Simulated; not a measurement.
# CdIn: a trial structure relaxed

Aim: relax CdIn from this start, structure listed in a database for this formula (P-6m2, No. 187), and see where it ends.

Program: an electronic-structure code. Level of theory: DFT r2SCAN, scalar-relativistic, plane waves, PAW. These are calculated values, not measurements.

**1. The system as given**

Symmetry: P-6m2, No. 187, hexagonal system. The conventional cell has a = 3.140 Å, b = 3.140 Å, c = 5.772 Å, α = 90.00°, β = 90.00°, γ = 120.00°. Cd (site symmetry -6m2) is surrounded by 6 Cd at 3.14 Å and 6 In at 3.41 Å. In (site symmetry -6m2) is surrounded by 6 In at 3.14 Å and 6 Cd at 3.41 Å.

Coordinates:

```
CELL_PARAMETERS angstrom
3.14011 0.00000 0.00000
-1.57006 2.71942 0.00000
0.00000 0.00000 5.77185
ATOMIC_POSITIONS crystal
Cd 0.00000 0.00000 0.50000
In 0.66667 0.33333 0.00000
```

**2. Quick check of gap, pressure and forces**

The input, input.yaml:

```yaml
crystal:
  lattice:
    - [3.1401147899, 0.0, 0.0]
    - [-1.570057395, 2.7194191789, 0.0]
    - [0.0, 0.0, 5.77184797]
  atoms:
    - { symbol: Cd, position: [0.0, 0.0, 0.5] }
    - { symbol: In, position: [0.66666667, 0.33333333, 0.0] }
basis:
  ecutwfc: 500
kpoints:
  mp_grid: { grid: [6, 6, 4] }
hamiltonian:
  xc: r2scan
scf:
  occupations: { method: gaussian, width: 0.1 }
  lower_state_search: "off"
output:
  forces: true
  stress: true
  eigenvalues: true
```

On the command line:

```sh
> dft run input.yaml --threads 1 --pin off --max-ram 2560MiB --backend cpu --events-out ev --progress --plain --runs-dir out
```

Log (excerpt; [...] marks lines left out):

```text
[...]
SCF converged after 7 iterations
Free energy (F): -13879.818252 eV
[...]
E sigma→0 (E₀):  -13879.813265 eV
Entropy (-TS):   -0.009974 eV (-4.987 meV/atom)
Fermi energy:    11.516347 eV
[...]
--- Forces (eV/Å), atoms counted from 1 ---
  atom   1  Cd    -0.00000000     0.00000000     0.00000000
  atom   2  In    -0.00000000     0.00000000     0.00000000
[...]
--- Stress (GPa, compression-positive) ---
        3.052595      -0.000000       0.000000
       -0.000000       3.052595       0.000000
        0.000000       0.000000      -6.711058
  P = ⅓ Tr σ = -0.2020 GPa (-2.020 kbar)
--- Band table (eV; the first three rows and the last of 21) ---
  k-point 0: bands = ["-94.3099", "-54.4438", "-54.4351", "-54.4351", "-3.6489", "-3.4948", "-3.4948", "-3.2207", "-3.2207", "1.7690", "2.1348", "2.1611", "2.1611", "2.6219", "2.6219", "7.4905", "8.3170", "21.4016", "23.6515", "23.6515", "24.6941"]
[...]
```

It took 5.7 s on 1 thread of Arm Neoverse V2, shared host; peak memory 0.42 GiB.

Read-out: pressure -0.2 GPa, largest force 0.00 eV/Å, gap on this mesh none (metal). The gap decides the next run's mesh: 24×24×10 points.

**3. Full relaxation**

input.yaml, as its differences from that of step 2:

```diff
@@ -11,3 +11,3 @@
 kpoints:
-  mp_grid: { grid: [6, 6, 4] }
+  mp_grid: { grid: [24, 24, 10] }
 hamiltonian:
@@ -16,3 +16,2 @@
   occupations: { method: gaussian, width: 0.1 }
-  lower_state_search: "off"
 output:
@@ -21 +20,6 @@
   eigenvalues: true
+relax:
+  adjacent_minimum: "off"
+  f_tol: 0.01
+  max_steps: 80
+  cell: { stress_tol: 0.05 }
```

On the command line:

```sh
> dft run input.yaml --threads 1 --pin off --max-ram 2560MiB --backend cpu --events-out ev --progress --plain --runs-dir out
```

Log:

```text
Warning: RAYON_NUM_THREADS=1 ignored (pool sized by the plan → 1); use --threads N
Engine: dft, aarch64-unknown-linux-gnu
Pseudopotentials: kind: paw
Pseudopotential: Cd, paw, valence charge 20, recommended cutoff 500 eV (meta_gga), Cd.paw
Pseudopotential: In, paw, valence charge 13, recommended cutoff 500 eV (meta_gga), In.paw
Functional definition: r2SCAN
  parameter k0 = 0.174
  parameter k1 = 0.065
  parameter a1 = 4.9479
  exchange = r2scan_x(k0 = k0, k1 = k1, a1 = a1)
  correlation = r2scan_c
Crystal: 2 atoms, lattice volume = 49.287 Å³
Basis set: ecut = 500 eV, 1269 PW (Γ), exchange–correlation on 96×96×180 points (64 copies of the dense FFT grid, shifted against one another)
Bands: 21, of which v1, the nominal top of the filled ones, is band 17 counted from 1 (16 counted from 0)
Symmetry: 12 space group operations
Space group: P-6m2 (ITA 187), of the structure as read, at distance tolerance 3.7e-5 Å
k-points: 366 of 5760 (time reversal used)
Non-local potential: Cd, projectors of the file, l = 0: 3, l = 1: 2, l = 2: 2, l = 3: 1
Non-local potential: In, projectors of the file, l = 0: 2, l = 1: 2, l = 2: 2, l = 3: 2
PAW form: soft (Blöchl's): semilocal exchange-correlation on the pseudo side does not see the compensation charge
PAW frozen core: Cd, regenerated for the run's functional (the file was generated under x = pbe(κ = 0.804, μ = 0.2195149727645171), c = pbe(β = 0.06672455060314922))
PAW frozen core: In, regenerated for the run's functional (the file was generated under x = pbe(κ = 0.804, μ = 0.2195149727645171), c = pbe(β = 0.06672455060314922))
PAW one-centre angular grid: Cd, 590 points (default); XC on 160 Gauss nodes
PAW one-centre angular grid: In, 590 points (default); XC on 289 of its mesh's 2783 points in the sphere
Initial density: superposition of atomic densities (neutral atoms: chi_scale 0, normalization atom), corrected by the library's trained network
Initial wavefunctions: pseudopotential atomic-orbital guess
Functional: x = r2scan, c = r2scan; τ floored in thin density (d = 2e-4 eV/Å³)
SCF iter   1: F=—  HF=-13879.876787 eV  |F-HF|=—  |Δ(HF+E_count)|=         —  Δρ=7.08e-3  dr2=1.67e-2  dr2_τ=7.51e-3  ethr=1.77e-3  ⟨swp⟩=5.6  Hψ=32254  notcnv=0
preconditioner: auto → Kerker (q_TF=auto, 2.552 Å⁻¹)  [metal: Δε(μ)=0.017 eV  Ē_g=15.631 eV  σ=0.100 eV  W_gap=0.10  n_scr=10 (ndim 8)  ℏωp=26.4 eV  f_vac=0.000  D(μ)=0.89/eV (n_scr^D=2)]
SCF iter   2: F=—  HF=-13879.883182 eV  |F-HF|=—  |Δ(HF+E_count)|=   6.40e-3  Δρ=3.64e-3  dr2=4.79e-3  dr2_τ=3.47e-4  ethr=5.05e-5  ⟨swp⟩=2.1  Hψ=13421  notcnv=0  defer=132
SCF iter   3: F=—  HF=-13879.883051 eV  |F-HF|=—  |Δ(HF+E_count)|=   1.31e-4  Δρ=6.80e-4  dr2=5.98e-4  dr2_τ=8.09e-6  ethr=1.45e-5  ⟨swp⟩=2.0  Hψ=12144  notcnv=0  defer=132
SCF iter   4: F=—  HF=-13879.883102 eV  |F-HF|=—  |Δ(HF+E_count)|=   5.06e-5  Δρ=2.66e-4  dr2=1.27e-4  dr2_τ=1.01e-6  ethr=1.81e-6  ⟨swp⟩=2.0  Hψ=8282  notcnv=0  defer=132
SCF iter   5: F=—  HF=-13879.883107 eV  |F-HF|=—  |Δ(HF+E_count)|=   4.81e-6  Δρ=9.67e-5  dr2=8.13e-6  dr2_τ=1.55e-7  ethr=3.85e-7  ⟨swp⟩=2.2  Hψ=9078  notcnv=0  defer=132
SCF iter   6: F=—  HF=-13879.883078 eV  |F-HF|=—  |Δ(HF+E_count)|=   2.84e-5  Δρ=3.22e-5  dr2=3.28e-7  dr2_τ=4.21e-8  ethr=2.46e-8  ⟨swp⟩=2.0  Hψ=10478  notcnv=0  defer=132
SCF iter   7: F=-13879.883079 eV  HF=-13879.883079 eV  |F-HF|=1.03e-7  |Δ(HF+E_count)|=   4.32e-7  Δρ=9.91e-6  dr2=4.48e-8  dr2_τ=9.89e-10  ethr=3.03e-10  ⟨swp⟩=7.5  Hψ=33423  notcnv=0
SCF 1 converged in 7 iterations: F = -13879.883079 eV  dr2 = 4.48e-8
relax step   1: F+E_penalty+E_count = -13879.88307880 eV  Δ(F+E_penalty+E_count) = +0.000e0 eV  max|allowed force component| = 9.252e-18 eV/Å  Δτ_max = 0.0000 Å  P = -0.055 GPa  Ω = 49.287 Å³  (7 SCF iters, dr2 threshold 1.00e-7 eV, accepted)
Crystal: 2 atoms, lattice volume = 49.157 Å³
Initial density: handed on by an earlier stage of this run
Initial wavefunctions: those handed on with the density
iter 1 solved again at ethr=1.88e-6 eV; its pass at ethr=3.10e-3 eV (dr2=6.19e-4 eV) is discarded
SCF iter   1: F=—  HF=-13879.879062 eV  |F-HF|=—  |Δ(HF+E_count)|=         —  Δρ=8.09e-4  dr2=5.79e-4  dr2_τ=6.16e-3  ethr=1.88e-6  ⟨swp⟩=2.0  Hψ=45107  notcnv=0
preconditioner: auto → Kerker (q_TF=auto, 2.553 Å⁻¹)  [metal: Δε(μ)=0.014 eV  Ē_g=15.537 eV  σ=0.100 eV  W_gap=0.08  n_scr=22 (ndim 8)  ℏωp=26.5 eV  f_vac=0.000  D(μ)=0.77/eV (n_scr^D=2)]
SCF iter   2: F=—  HF=-13879.887959 eV  |F-HF|=—  |Δ(HF+E_count)|=   8.90e-3  Δρ=2.42e-4  dr2=4.60e-5  dr2_τ=2.35e-6  ethr=1.75e-6  ⟨swp⟩=2.0  Hψ=13799  notcnv=0
SCF iter   3: F=—  HF=-13879.887982 eV  |F-HF|=—  |Δ(HF+E_count)|=   2.34e-5  Δρ=1.58e-4  dr2=2.64e-5  dr2_τ=4.70e-7  ethr=1.39e-7  ⟨swp⟩=2.0  Hψ=8642  notcnv=0
SCF iter   4: F=—  HF=-13879.887995 eV  |F-HF|=—  |Δ(HF+E_count)|=   1.29e-5  Δρ=6.18e-5  dr2=3.70e-6  dr2_τ=2.56e-8  ethr=7.99e-8  ⟨swp⟩=2.0  Hψ=9976  notcnv=0
SCF iter   5: F=—  HF=-13879.887996 eV  |F-HF|=—  |Δ(HF+E_count)|=   5.11e-7  Δρ=3.67e-5  dr2=9.68e-7  dr2_τ=7.36e-9  ethr=1.12e-8  ⟨swp⟩=2.0  Hψ=8402  notcnv=0
SCF iter   6: F=—  HF=-13879.887996 eV  |F-HF|=—  |Δ(HF+E_count)|=   7.73e-8  Δρ=2.12e-5  dr2=3.18e-7  dr2_τ=1.89e-9  ethr=2.93e-9  ⟨swp⟩=1.3  Hψ=7806  notcnv=0
SCF iter   7: F=-13879.887996 eV  HF=-13879.887996 eV  |F-HF|=4.54e-9  |Δ(HF+E_count)|=   2.77e-8  Δρ=1.17e-5  dr2=9.73e-8  dr2_τ=4.33e-10  ethr=6.06e-10  ⟨swp⟩=4.0  Hψ=22634  notcnv=0
the search or the solves at the SCF's close seem to have found levels that the self-consistency loop had missed (the run counts 1). By its estimate they hold under 1e-12 electrons; where the run keeps them, the occupations were computed again with them
SCF 2 converged in 7 iterations: F = -13879.887996 eV  dr2 = 9.73e-8
relax step   2: F+E_penalty+E_count = -13879.88799582 eV  Δ(F+E_penalty+E_count) = -4.917e-3 eV  max|allowed force component| = 1.850e-17 eV/Å  Δτ_max = 0.0000 Å  P = -0.054 GPa  Ω = 49.157 Å³  energy of the carried Pulay correction = +3.082e-5 eV  (7 SCF iters, dr2 threshold 2.00e-7 eV, accepted)
Crystal: 2 atoms, lattice volume = 48.435 Å³
Basis set: ecut = 500 eV, 1237 PW (Γ), exchange–correlation on 96×96×180 points (64 copies of the dense FFT grid, shifted against one another)
iter 1 solved again at ethr=2.13e-5 eV; its pass at ethr=3.10e-3 eV (dr2=7.02e-3 eV) is discarded
SCF iter   1: F=—  HF=-13879.733660 eV  |F-HF|=—  |Δ(HF+E_count)|=         —  Δρ=3.10e-3  dr2=7.39e-3  dr2_τ=1.12e-1  ethr=2.13e-5  ⟨swp⟩=2.8  Hψ=46258  notcnv=0
preconditioner: auto → Kerker (q_TF=auto, 2.559 Å⁻¹)  [metal: Δε(μ)=0.007 eV  Ē_g=15.578 eV  σ=0.100 eV  W_gap=0.04  n_scr=22 (ndim 8)  ℏωp=26.7 eV  f_vac=0.000  D(μ)=0.70/eV (n_scr^D=2)]
SCF iter   2: F=—  HF=-13879.889767 eV  |F-HF|=—  |Δ(HF+E_count)|=   1.56e-1  Δρ=1.01e-3  dr2=6.13e-4  dr2_τ=2.89e-5  ethr=2.13e-5  ⟨swp⟩=2.1  Hψ=15442  notcnv=0
SCF iter   3: F=—  HF=-13879.890248 eV  |F-HF|=—  |Δ(HF+E_count)|=   4.82e-4  Δρ=6.52e-4  dr2=3.30e-4  dr2_τ=5.63e-6  ethr=1.86e-6  ⟨swp⟩=2.0  Hψ=8816  notcnv=0
SCF iter   4: F=—  HF=-13879.890475 eV  |F-HF|=—  |Δ(HF+E_count)|=   2.26e-4  Δρ=2.88e-4  dr2=6.23e-5  dr2_τ=8.39e-7  ethr=9.99e-7  ⟨swp⟩=2.0  Hψ=10262  notcnv=0
SCF iter   5: F=—  HF=-13879.890483 eV  |F-HF|=—  |Δ(HF+E_count)|=   8.27e-6  Δρ=1.71e-4  dr2=1.93e-5  dr2_τ=2.83e-7  ethr=1.89e-7  ⟨swp⟩=2.0  Hψ=8673  notcnv=0
SCF iter   6: F=—  HF=-13879.890487 eV  |F-HF|=—  |Δ(HF+E_count)|=   4.06e-6  Δρ=9.47e-5  dr2=5.80e-6  dr2_τ=6.51e-8  ethr=5.86e-8  ⟨swp⟩=1.2  Hψ=7865  notcnv=0
SCF iter   7: F=—  HF=-13879.890488 eV  |F-HF|=—  |Δ(HF+E_count)|=   1.26e-6  Δρ=4.00e-5  dr2=1.05e-6  dr2_τ=1.13e-8  ethr=1.76e-8  ⟨swp⟩=1.5  Hψ=8412  notcnv=0
SCF iter   8: F=—  HF=-13879.890489 eV  |F-HF|=—  |Δ(HF+E_count)|=   2.22e-7  Δρ=2.26e-5  dr2=3.41e-7  dr2_τ=2.83e-9  ethr=3.17e-9  ⟨swp⟩=1.0  Hψ=7686  notcnv=0
SCF iter   9: F=-13879.890489 eV  HF=-13879.890489 eV  |F-HF|=7.23e-9  |Δ(HF+E_count)|=   9.76e-8  Δρ=8.08e-6  dr2=4.33e-8  dr2_τ=4.15e-10  ethr=6.06e-10  ⟨swp⟩=4.2  Hψ=24303  notcnv=0
the search or the solves at the SCF's close seem to have found levels that the self-consistency loop had missed (the run counts 1). By its estimate they hold under 1e-12 electrons; where the run keeps them, the occupations were computed again with them
SCF 3 converged in 9 iterations: F = -13879.890489 eV  dr2 = 4.33e-8
relax step   3: F+E_penalty+E_count = -13879.89048871 eV  Δ(F+E_penalty+E_count) = -2.493e-3 eV  max|allowed force component| = 9.252e-18 eV/Å  Δτ_max = 0.0000 Å  P = +0.369 GPa  Ω = 48.435 Å³  energy of the carried Pulay correction = +2.255e-4 eV  (9 SCF iters, dr2 threshold 2.00e-7 eV, accepted)
[... 12 lines left out ...]
relax step   4: F+E_penalty+E_count = -13879.89312056 eV  Δ(F+E_penalty+E_count) = -2.632e-3 eV  max|allowed force component| = 4.626e-18 eV/Å  Δτ_max = 0.0000 Å  P = -0.360 GPa  Ω = 49.283 Å³  energy of the carried Pulay correction = -4.930e-5 eV  (7 SCF iters, dr2 threshold 2.00e-7 eV, accepted)
[... 11 lines left out ...]
relax step   5: F+E_penalty+E_count = -13879.89293111 eV  Δ(F+E_penalty+E_count) = +1.894e-4 eV  max|allowed force component| = 1.388e-17 eV/Å  Δτ_max = 0.0000 Å  P = +0.234 GPa  Ω = 48.676 Å³  energy of the carried Pulay correction = +1.771e-4 eV  (6 SCF iters, dr2 threshold 2.00e-7 eV, rejected (line search))
[... 14 lines left out ...]
relax step   6: F+E_penalty+E_count = -13879.89378906 eV  Δ(F+E_penalty+E_count) = -6.685e-4 eV  max|allowed force component| = 1.388e-17 eV/Å  Δτ_max = 0.0000 Å  P = -0.057 GPa  Ω = 48.942 Å³  energy of the carried Pulay correction = +7.171e-5 eV  (10 SCF iters, accepted)
[... 9 lines left out ...]
relax step   7: F+E_penalty+E_count = -13879.89383098 eV  Δ(F+E_penalty+E_count) = -4.192e-5 eV  max|allowed force component| = 9.252e-18 eV/Å  Δτ_max = 0.0000 Å  P = -0.002 GPa  Ω = 48.887 Å³  energy of the carried Pulay correction = +9.247e-5 eV  (5 SCF iters, dr2 threshold 1.71e-8 eV, accepted)
Initial wavefunctions: pseudopotential atomic-orbital guess (no wavefunctions were taken with the density)
iter 1 solved again at ethr=8.64e-9 eV; its pass at ethr=3.10e-3 eV (dr2=2.85e-6 eV) is discarded
SCF iter   1: F=—  HF=-13879.893855 eV  |F-HF|=—  |Δ(HF+E_count)|=         —  Δρ=4.64e-5  dr2=1.24e-7  dr2_τ=3.52e-6  ethr=8.64e-9  ⟨swp⟩=4.0  Hψ=55621  notcnv=0
preconditioner: auto → Kerker (q_TF=auto, 2.555 Å⁻¹)  [metal: Δε(μ)=0.002 eV  Ē_g=15.538 eV  σ=0.100 eV  W_gap=0.01  n_scr=22 (ndim 8)  ℏωp=26.6 eV  f_vac=0.000  D(μ)=0.60/eV (n_scr^D=2)]
SCF iter   2: F=—  HF=-13879.893857 eV  |F-HF|=—  |Δ(HF+E_count)|=   1.43e-6  Δρ=2.43e-5  dr2=3.67e-8  dr2_τ=5.27e-8  ethr=3.75e-10  ⟨swp⟩=2.0  Hψ=13767  notcnv=0
SCF iter   3: F=—  HF=-13879.893857 eV  |F-HF|=—  |Δ(HF+E_count)|=   2.36e-7  Δρ=2.55e-6  dr2=2.50e-9  dr2_τ=4.94e-10  ethr=1.11e-10  ⟨swp⟩=2.0  Hψ=13758  notcnv=0
SCF iter   4: F=—  HF=-13879.893857 eV  |F-HF|=—  |Δ(HF+E_count)|=   5.24e-9  Δρ=1.05e-6  dr2=7.86e-10  dr2_τ=1.68e-11  ethr=7.57e-12  ⟨swp⟩=2.1  Hψ=10771  notcnv=0
SCF iter   5: F=—  HF=-13879.893857 eV  |F-HF|=—  |Δ(HF+E_count)|=  3.73e-10  Δρ=3.10e-7  dr2=3.03e-11  dr2_τ=1.19e-11  ethr=2.38e-12  ⟨swp⟩=2.8  Hψ=13339  notcnv=0
SCF iter   6: F=-13879.893857 eV  HF=-13879.893857 eV  |F-HF|=0.00e0  |Δ(HF+E_count)|=  2.95e-10  Δρ=9.77e-8  dr2=4.49e-12  dr2_τ=2.71e-13  ethr=1.00e-12  ⟨swp⟩=5.9  Hψ=32123  notcnv=0
SCF 8 converged in 6 iterations: F = -13879.893857 eV  dr2 = 4.49e-12
relax step   8: F+E_penalty+E_count = -13879.89385690 eV  Δ(F+E_penalty+E_count) = -2.592e-5 eV  max|allowed force component| = 1.388e-17 eV/Å  Δτ_max = 0.0000 Å  P = -0.002 GPa  Ω = 48.887 Å³  stress off target by 3.12e-2 GPa  SCF on the basis re-selected at this cell (its energy is not comparable with the rows above)  (6 SCF iters)
basis re-selected at this cell: Δ(F+E_penalty+E_count) = -2.592e-5 eV, ΔP = -0.000 GPa vs the last step (what re-selecting the basis moved, of the pressure what is left beyond the Pulay correction that the steps carried, after the strain that the cell walked since its last selection, with what the two solves' SCF thresholds leave and, on support functions, any second-order correction that the steps lacked; it is no measure of the basis error at this ecutwfc). This SCF's stress stands 3.12e-2 GPa from its target on what of the cell is left free (relax.cell.stress_tol is 5.00e-2 GPa) and its largest allowed force component is 1.39e-17 eV/Å (relax.f_tol is 1.00e-2 eV/Å): within both
SCF converged after 6 iterations
Free energy (F): -13879.893857 eV
Harris-Foulkes:  -13879.893857 eV  (|F-HF|=0.00e0)
Internal energy: -13879.890848 eV  (E = F + TS)
E sigma→0 (E₀):  -13879.892352 eV
Entropy (-TS):   -0.003009 eV (-1.504 meV/atom)
Fermi energy:    11.871807 eV
--- Per-component energies (eV) ---
  E_band       = -480.879245
  E_kinetic    = 746.980693
  E_local      = -4396.349038  (includes V_loc(G=0)·N_el)
  E_nonlocal   = 399.597138
  E_hartree    = 1982.856489
  E_xc         = -370.147991
  E_vxc        = -354.358287  (∫ρ·V_xc dr)
  E_paw        = -8286.453800  (= ΣΔE_a)
  E_vpaw       = -867.739664  (= ΣTr[D̂ρ^β])
  E_aug_tail   = 0.000013  (compensation charges beyond the density's cutoff)
  E_vtau       = 25.277004  (kinetic-family band-sum trace: ∫τ·v_τ [+ j·A + Jᵃ·Aᵃ] dr)
  E_ewald      = -3956.775126
  E_core_change = 0.400775  (= ΣΔE_core)
  E_smearing   = -0.003009  (= −TS)
  E_closure    = 0.000000  (closes the sum)
  Σ components = -13879.893857   (vs F -13879.893857, Δ=0.00e0)
--- Forces (eV/Å), atoms counted from 1 ---
  atom   1  Cd    -0.00000000    -0.00000000     0.00000000
  atom   2  In    -0.00000000     0.00000000     0.00000000
  max |Σ_I F_I| component: 8.33e-17 eV/Å
--- Stress (GPa, compression-positive) ---
        0.012044      -0.000000       0.000000
       -0.000000       0.012044       0.000000
        0.000000       0.000000      -0.031237
  P = ⅓ Tr σ = -0.0024 GPa (-0.024 kbar)
--- Band table (eV; the first three rows and the last of 366) ---
  k-point 0: bands = ["-94.0328", "-54.1777", "-54.1546", "-54.1546", "-3.5996", "-3.4792", "-3.4792", "-3.2272", "-3.2272", "1.9730", "2.3167", "2.4636", "2.4636", "2.8564", "2.8564", "8.2085", "8.5829", "22.9983", "23.0013", "23.0013", "24.4876"]
  k-point 1: bands = ["-94.0328", "-54.1777", "-54.1546", "-54.1546", "-3.5989", "-3.4793", "-3.4793", "-3.2271", "-3.2271", "2.0047", "2.3368", "2.4639", "2.4639", "2.8563", "2.8563", "7.2824", "9.6237", "22.1687", "23.0329", "23.0329", "24.4927"]
  k-point 2: bands = ["-94.0327", "-54.1777", "-54.1546", "-54.1546", "-3.5973", "-3.4795", "-3.4795", "-3.2271", "-3.2271", "2.0735", "2.4196", "2.4647", "2.4647", "2.8558", "2.8558", "6.3172", "10.9361", "20.5820", "23.1199", "23.1199", "24.4958"]
  k-point 365: bands = ["-94.0311", "-54.1752", "-54.1706", "-54.1705", "-3.4280", "-3.4126", "-3.3311", "-3.3246", "-3.2722", "2.4463", "2.4773", "2.6006", "2.6343", "2.7631", "10.1415", "10.8046", "11.5815", "11.9534", "12.3882", "13.2654", "20.4791"]
--- Relaxed structure (7 steps of the walk, 6 accepted, 1 SCFs on fresh bases) ---
  F+E_penalty+E_count = -13879.89385690 eV   max|allowed force component| = 1.388e-17 eV/Å   (the final SCF, on the basis selected at the relaxed cell)
  cell:  # Å, volume = 48.8875 Å³
    - [3.18826024021173, 2.930999562668421e-11, 0.0]
    - [-1.5941301201312486, 2.7611143618845797, 0.0]
    - [0.0, 0.0, 5.5534071034358545]
  atoms:
    - { symbol: Cd, position: [-9.2518586074747e-18, -1.8503717008154228e-17, 0.5] }
    - { symbol: In, position: [0.6666666666666667, 0.3333333333333333, 0.0] }
```

Run time: 9.8 min. Hardware: 1 thread of Arm Neoverse V2, shared host; peak memory 0.84 GiB.

Step by step:

| step | energy from step 1 (eV/cell) | largest force component (eV/Å) | pressure (GPa) | volume (Å³) |
| --- | --- | --- | --- | --- |
| 1 | 0.0000 | 0.0000 | -0.05 | 49.29 |
| 2 | -0.0049 | 0.0000 | -0.05 | 49.16 |
| 3 | -0.0074 | 0.0000 | 0.37 | 48.43 |
| 4 | -0.0100 | 0.0000 | -0.36 | 49.28 |
| 5 | -0.0099 | 0.0000 | 0.23 | 48.68 |
| 6 | -0.0107 | 0.0000 | -0.06 | 48.94 |
| 7 | -0.0108 | 0.0000 | 0.00 | 48.89 |
| 8 | -0.0108 | 0.0000 | 0.00 | 48.89 |

Step 1 is the start. Step 8 repeats the geometry before it on a plane-wave basis chosen anew for that cell, so its energy need not be comparable with the rows above. Step 5 was tried and not accepted.

|  | before | after | change |
| --- | --- | --- | --- |
| a (Å) | 3.140 | 3.188 | +1.5 % |
| b (Å) | 3.140 | 3.188 | +1.5 % |
| c (Å) | 5.772 | 5.553 | -3.8 % |
| volume (Å³/atom) | 24.64 | 24.44 | -0.8 % |
| shortest distance (Å) | 3.140 | 3.188 | +1.5 % |
| space group (0.01 Å) | P-6m2 | P-6m2 | same |

Forces and stress were held to the start's 12 operations: a distortion of lower symmetry was not tested.

(Continued in part 2 of 2.)
